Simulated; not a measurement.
**CH₇FSi₂: single points with varied inputs**

How do the results and run time of CH₇FSi₂ respond when the settings are drawn wide?

Method: the settings change from run to run; program: unnamed code, Gaussian basis.

## (1) The geometry

An earlier PBE0-D4 in a triple-zeta def2 set relaxation fixed the geometry.

SMILES `C[SiH](F)[SiH3]`, 11 atoms, charge 0, spin multiplicity 1.

Atoms are counted from 1 here; the program's logs count them from 0.

Bond lengths: C1–Si2 1.860 Å, C1–H5 1.092 Å, C1–H6 1.094 Å, C1–H7 1.093 Å, Si2–F3 1.611 Å, Si2–Si4 2.346 Å, Si2–H8 1.489 Å, Si4–H9 1.488 Å, Si4–H10 1.487 Å, Si4–H11 1.490 Å. Angles: Si2–C1–H5 111.3°, Si2–C1–H6 110.0°, Si2–C1–H7 110.6°, H5–C1–H6 108.1°, H5–C1–H7 108.4°, H6–C1–H7 108.1°, C1–Si2–F3 108.7°, C1–Si2–Si4 112.5°, C1–Si2–H8 110.1°, F3–Si2–Si4 108.4°, F3–Si2–H8 106.8°, Si4–Si2–H8 110.2°, Si2–Si4–H9 110.7°, Si2–Si4–H10 111.3°, Si2–Si4–H11 108.9°, H9–Si4–H10 108.9°, H9–Si4–H11 108.4°, H10–Si4–H11 108.6°.

## (2) B2GP-PLYP/def2-TZVP

in.yaml reads:

```yaml
crystal:
  periodic: [false, false, false]
  atoms:
    - {symbol: C, position_ang: [-0.832088, 1.448663, -0.434663]}
    - {symbol: Si, position_ang: [0.633698, 0.304544, -0.463141]}
    - {symbol: F, position_ang: [1.902417, 1.075643, 0.161306]}
    - {symbol: Si, position_ang: [0.268625, -1.650351, 0.781297]}
    - {symbol: H, position_ang: [-1.097925, 1.728651, 0.586994]}
    - {symbol: H, position_ang: [-1.697977, 0.959996, -0.890221]}
    - {symbol: H, position_ang: [-0.620321, 2.360299, -0.998720]}
    - {symbol: H, position_ang: [0.988229, -0.037897, -1.868436]}
    - {symbol: H, position_ang: [-0.062904, -1.319952, 2.194257]}
    - {symbol: H, position_ang: [1.464223, -2.534543, 0.761148]}
    - {symbol: H, position_ang: [-0.880577, -2.392054, 0.190779]}
basis:
  gaussian: {orbitals: def2-TZVP}
hamiltonian: {xc: {name: B2GP-PLYP}}
output: {forces: true}
```

Command:

```console
$ dft run in.yaml --threads 4 --pin off --events-out ev --progress --plain --max-ram 10444MiB
```

The log of the run (excerpt; [...] marks lines left out):

```text
Functional definition: B2GP-PLYP
  name "B2GP-PLYP"
  cite "Karton, Tarnopolsky, Lamère, Schatz & Martin, J. Phys. Chem. A 112, 12868 (2008) doi:10.1021/jp801805p"
  cite "Becke, Phys. Rev. A 38, 3098 (1988) doi:10.1103/PhysRevA.38.3098"
  cite "Lee, Yang & Parr, Phys. Rev. B 37, 785 (1988) doi:10.1103/PhysRevB.37.785"
[...]
1187 factors; integrals over basis functions are off by at most 1.2e-3 eV
[...]
mean field -19607.60449823 eV, -720.5661747982 hartree, gradient 6.2e-6 eV, S^2 0.000000; 0 other end points of the search recorded, 0 dependent functions left out
12 core orbitals not correlated: weight in the atoms' cores, before any rotation towards them, 1.000 or more for the frozen orbitals, at most 0.000 for the correlated occupied ones
reference -19607.60463518 eV, -720.5661798313 hartree; 13, 13 occupied and 153, 153 virtual orbitals, 1187 factors
second order -20.52073813 eV of doubles, -0.00000000 eV of singles
[...]
Total energy: -19614.99210091 eV, -720.8376641893 hartree
Atom 0 at    -0.832088     1.448663    -0.434663 Å, force    -0.075106     0.073580    -0.005191 eV/Å
Atom 1 at     0.633698     0.304544    -0.463141 Å, force     0.076620    -0.050094    -0.159569 eV/Å
Atom 2 at     1.902417     1.075643     0.161306 Å, force    -0.011303    -0.000639    -0.010003 eV/Å
Atom 3 at     0.268625    -1.650351     0.781297 Å, force    -0.035653    -0.167202     0.102072 eV/Å
Atom 4 at    -1.097925     1.728651     0.586994 Å, force     0.018914    -0.018353    -0.102014 eV/Å
Atom 5 at    -1.697977     0.959996    -0.890221 Å, force     0.072022     0.056560     0.040640 eV/Å
Atom 6 at    -0.620321     2.360299    -0.998720 Å, force    -0.035046    -0.082315     0.057839 eV/Å
Atom 7 at     0.988229    -0.037897    -1.868436 Å, force    -0.043172     0.048335     0.164553 eV/Å
Atom 8 at    -0.062904    -1.319952     2.194257 Å, force     0.037951    -0.037506    -0.157516 eV/Å
Atom 9 at     1.464223    -2.534543     0.761148 Å, force    -0.132441     0.099567     0.002798 eV/Å
Atom 10 at    -0.880577    -2.392054     0.190779 Å, force     0.127215     0.078067     0.066390 eV/Å
Dipole moment:    -0.314301    -0.001248    -0.098229 e Å
```

Wall time 6.5 s (4 threads of Intel Xeon Platinum 8488C, shared host); peak memory 0.59 GiB.

Largest force 0.199 eV/Å, dipole 1.58 D.

## (3) B3LYP5/def2-mTZVP

Set apart from the defaults: atoms shaken by 0.15 Å, high accuracy.

in.yaml reads:

```yaml
crystal:
  periodic: [false, false, false]
  atoms:
    - {symbol: C, position_ang: [-0.850177, 1.453768, -0.465008]}
    - {symbol: Si, position_ang: [0.445932, 0.340805, -0.477061]}
    - {symbol: F, position_ang: [2.141405, 1.080618, 0.236776]}
    - {symbol: Si, position_ang: [0.295531, -1.540956, 0.768081]}
    - {symbol: H, position_ang: [-1.427022, 2.020275, 0.565517]}
    - {symbol: H, position_ang: [-1.647721, 0.952638, -0.729333]}
    - {symbol: H, position_ang: [-0.475147, 2.187648, -0.941320]}
    - {symbol: H, position_ang: [0.798263, -0.187381, -1.815753]}
    - {symbol: H, position_ang: [-0.201051, -1.405570, 2.158446]}
    - {symbol: H, position_ang: [1.340730, -2.680548, 0.961551]}
    - {symbol: H, position_ang: [-0.921223, -2.331307, -0.105131]}
basis:
  gaussian: {orbitals: def2-mTZVP}
hamiltonian: {xc: {name: B3LYP5}}
accuracy: high
```

The command is unchanged.

The log of the run (excerpt; [...] marks lines left out):

```text
Functional definition: B3LYP5
  name "B3LYP5"
  cite "Stephens, Devlin, Chabalowski & Frisch, J. Phys. Chem. 98, 11623 (1994) doi:10.1021/j100096a001"
  cite "Becke, Phys. Rev. A 38, 3098 (1988) doi:10.1103/PhysRevA.38.3098"
  cite "Lee, Yang & Parr, Phys. Rev. B 37, 785 (1988) doi:10.1103/PhysRevB.37.785"
  cite "Vosko, Wilk & Nusair, Can. J. Phys. 58, 1200 (1980) doi:10.1139/p80-159"
[...]
2117 factors; integrals over basis functions are off by at most 1.3e-8 eV
[...]
mean field -19619.22759433 eV, -720.9933157015 hartree, gradient 3.8e-8 eV, S^2 0.000000; 0 other end points of the search recorded, 0 dependent functions left out
reference -19619.22764345 eV, -720.9933175067 hartree; 25, 25 occupied and 78, 78 virtual orbitals, 2117 factors
Total energy: -19619.22764345 eV, -720.9933175067 hartree
```

Wall time 2.6 s (4 threads of Intel Xeon Platinum 8488C, shared host).

## (4) revPBE0/cc-pVTZ-DK

Set apart from the defaults: the search for lower states set to full.

in.yaml reads:

```yaml
crystal:
  periodic: [false, false, false]
  atoms:
    - {symbol: C, position_ang: [-0.832088, 1.448663, -0.434663]}
    - {symbol: Si, position_ang: [0.633698, 0.304544, -0.463141]}
    - {symbol: F, position_ang: [1.902417, 1.075643, 0.161306]}
    - {symbol: Si, position_ang: [0.268625, -1.650351, 0.781297]}
    - {symbol: H, position_ang: [-1.097925, 1.728651, 0.586994]}
    - {symbol: H, position_ang: [-1.697977, 0.959996, -0.890221]}
    - {symbol: H, position_ang: [-0.620321, 2.360299, -0.998720]}
    - {symbol: H, position_ang: [0.988229, -0.037897, -1.868436]}
    - {symbol: H, position_ang: [-0.062904, -1.319952, 2.194257]}
    - {symbol: H, position_ang: [1.464223, -2.534543, 0.761148]}
    - {symbol: H, position_ang: [-0.880577, -2.392054, 0.190779]}
basis:
  gaussian: {orbitals: cc-pVTZ-DK}
hamiltonian: {xc: {name: revPBE0}}
scf: {lower_state_search: full}
```

Launched as before.

The log of the run:

```text
Functional definition: revPBE0
  name "revPBE0"
  cite "Zhang & Yang, Phys. Rev. Lett. 80, 890 (1998) doi:10.1103/PhysRevLett.80.890"
  cite "Adamo & Barone, J. Chem. Phys. 110, 6158 (1999) doi:10.1063/1.478522"
  cite "Perdew, Burke & Ernzerhof, Phys. Rev. Lett. 77, 3865 (1996) doi:10.1103/PhysRevLett.77.3865"
  parameter a = 0.25
  parameter kappa = 1.245
  parameter beta = 0.06672455060314922
  exchange = (1 - a)*pbe_x(kappa = kappa, mu = beta*pi^2/3) + a*exact_x
  correlation = pbe_c(beta = beta)
1310 factors; their error is unknown
mean field evaluation 1: about -19652.8947 eV, gradient 5.2e1 eV
mean field evaluation 2: about -19650.6077 eV, gradient 6.2e1 eV
mean field evaluation 4: about -19658.2454 eV, gradient 3.1e0 eV
mean field evaluation 8: about -19658.3151 eV, gradient 3.8e-2 eV
mean field -19658.31513961 eV, -722.4297564959 hartree, gradient 7.8e-5 eV, S^2 0.000000; 0 other end points of the search recorded, 0 dependent functions left out
reference -19658.31518045 eV, -722.4297579968 hartree; 25, 25 occupied and 201, 201 virtual orbitals, 1310 factors
Total energy: -19658.31518045 eV, -722.4297579968 hartree
Relativity: scalar
```

It took 1.6 s on 4 threads of Intel Xeon Platinum 8488C, shared host.

## (5) revPBE/def2-SVP

This run has atoms shaken by 0.03 Å, D3(BJ) with three-body dispersion.

in.yaml reads:

```yaml
crystal:
  periodic: [false, false, false]
  atoms:
    - {symbol: C, position_ang: [-0.809206, 1.455002, -0.403556]}
    - {symbol: Si, position_ang: [0.618567, 0.313979, -0.411384]}
    - {symbol: F, position_ang: [1.935078, 1.026083, 0.188370]}
    - {symbol: Si, position_ang: [0.247190, -1.640607, 0.789221]}
    - {symbol: H, position_ang: [-1.098047, 1.720461, 0.656946]}
    - {symbol: H, position_ang: [-1.671656, 0.955363, -0.903339]}
    - {symbol: H, position_ang: [-0.626912, 2.337885, -0.979783]}
    - {symbol: H, position_ang: [1.018613, -0.043670, -1.830191]}
    - {symbol: H, position_ang: [-0.051027, -1.360055, 2.207138]}
    - {symbol: H, position_ang: [1.422085, -2.565444, 0.747271]}
    - {symbol: H, position_ang: [-0.912016, -2.384273, 0.214270]}
basis:
  gaussian: {orbitals: def2-SVP}
hamiltonian: {xc: {name: revPBE}, dispersion: d3bjatm}
```

Launched as before.

The log of the run:

```text
Functional definition: revPBE
  name "revPBE"
  cite "Zhang & Yang, Phys. Rev. Lett. 80, 890 (1998) doi:10.1103/PhysRevLett.80.890"
  cite "Perdew, Burke & Ernzerhof, Phys. Rev. Lett. 77, 3865 (1996) doi:10.1103/PhysRevLett.77.3865"
  parameter kappa = 1.245
  parameter beta = 0.06672455060314922
  exchange = pbe_x(kappa = kappa, mu = beta*pi^2/3)
  correlation = pbe_c(beta = beta)
1104 factors; their error is unknown
mean field evaluation 1: about -19604.9687 eV, gradient 5.6e1 eV
mean field evaluation 2: about -19595.5556 eV, gradient 8.3e1 eV
mean field evaluation 4: about -19612.1354 eV, gradient 6.1e0 eV
mean field evaluation 8: about -19612.2101 eV, gradient 4.4e-2 eV
mean field evaluation 16: about -19612.1272 eV, gradient 3.0e-5 eV
mean field -19612.12723469 eV, -720.7323822977 hartree, gradient 3.0e-5 eV, S^2 0.000000; 0 other end points of the search recorded, 0 dependent functions left out
reference -19612.12728204 eV, -720.7323840375 hartree; 25, 25 occupied and 74, 74 virtual orbitals, 1104 factors
Total energy: -19612.66266287 eV, -720.7520589203 hartree
```

It took 0.7 s on 4 threads of Intel Xeon Platinum 8488C, shared host.

## (6) PBE0-DH/6-31++G**

This run has charge -1, multiplicity 2, the search for lower states set to light.

in.yaml reads:

```yaml
crystal:
  periodic: [false, false, false]
  atoms:
    - {symbol: C, position_ang: [-0.832088, 1.448663, -0.434663]}
    - {symbol: Si, position_ang: [0.633698, 0.304544, -0.463141]}
    - {symbol: F, position_ang: [1.902417, 1.075643, 0.161306]}
    - {symbol: Si, position_ang: [0.268625, -1.650351, 0.781297]}
    - {symbol: H, position_ang: [-1.097925, 1.728651, 0.586994]}
    - {symbol: H, position_ang: [-1.697977, 0.959996, -0.890221]}
    - {symbol: H, position_ang: [-0.620321, 2.360299, -0.998720]}
    - {symbol: H, position_ang: [0.988229, -0.037897, -1.868436]}
    - {symbol: H, position_ang: [-0.062904, -1.319952, 2.194257]}
    - {symbol: H, position_ang: [1.464223, -2.534543, 0.761148]}
    - {symbol: H, position_ang: [-0.880577, -2.392054, 0.190779]}
basis:
  gaussian: {orbitals: "6-31++G**"}
total_charge: -1
magnetization: {spin_polarized: true, initial_magnetization: 1}
hamiltonian: {xc: {name: PBE0-DH}}
scf: {lower_state_search: light}
output: {forces: true}
```

The command is unchanged.

The log of the run (excerpt; [...] marks lines left out):

```text
Functional definition: PBE0-DH
  name "PBE0-DH"
  cite "Brémond & Adamo, J. Chem. Phys. 135, 024106 (2011) doi:10.1063/1.3604569"
  cite "Perdew, Burke & Ernzerhof, Phys. Rev. Lett. 77, 3865 (1996) doi:10.1103/PhysRevLett.77.3865"
[...]
1098 factors; integrals over basis functions are off by at most 1.5e-3 eV
[...]
mean field -19609.22680236 eV, -720.6257933755 hartree, gradient 6.1e-6 eV, S^2 0.750179; 9 other end points of the search recorded, 0 dependent functions left out
12 core orbitals not correlated: weight in the atoms' cores, before any rotation towards them, 1.000 or more for the frozen orbitals, at most 0.000 for the correlated occupied ones
reference -19609.22682849 eV, -720.6257943357 hartree; 14, 13 occupied and 100, 101 virtual orbitals, 1098 factors
second order -17.78331469 eV of doubles, -0.00000000 eV of singles
[...]
Atom 1 at     0.633698     0.304544    -0.463141 Å, force    -0.989616    -0.280610    -0.230576 eV/Å
Atom 2 at     1.902417     1.075643     0.161306 Å, force     0.842933     0.325836     0.286755 eV/Å
Atom 3 at     0.268625    -1.650351     0.781297 Å, force    -0.129942     0.230135    -0.056271 eV/Å
Atom 4 at    -1.097925     1.728651     0.586994 Å, force    -0.045375    -0.006071    -0.053939 eV/Å
Atom 5 at    -1.697977     0.959996    -0.890221 Å, force    -0.050682     0.041158     0.001940 eV/Å
Atom 6 at    -0.620321     2.360299    -0.998720 Å, force    -0.032112     0.074394    -0.062473 eV/Å
Atom 7 at     0.988229    -0.037897    -1.868436 Å, force     0.069604    -0.049576     0.082716 eV/Å
Atom 8 at    -0.062904    -1.319952     2.194257 Å, force     0.055199    -0.105331    -0.068907 eV/Å
Atom 9 at     1.464223    -2.534543     0.761148 Å, force     0.133390    -0.127264     0.051637 eV/Å
Atom 10 at    -0.880577    -2.392054     0.190779 Å, force     0.042604    -0.016765     0.019204 eV/Å
Dipole moment:     1.502524    -1.096250     0.298417 e Å
```

It took 16 s on 4 threads of Intel Xeon Platinum 8488C, shared host; peak memory 0.53 GiB.

Largest force 1.054 eV/Å, ⟨S²⟩ 0.750.

[end of part 1 of 2]
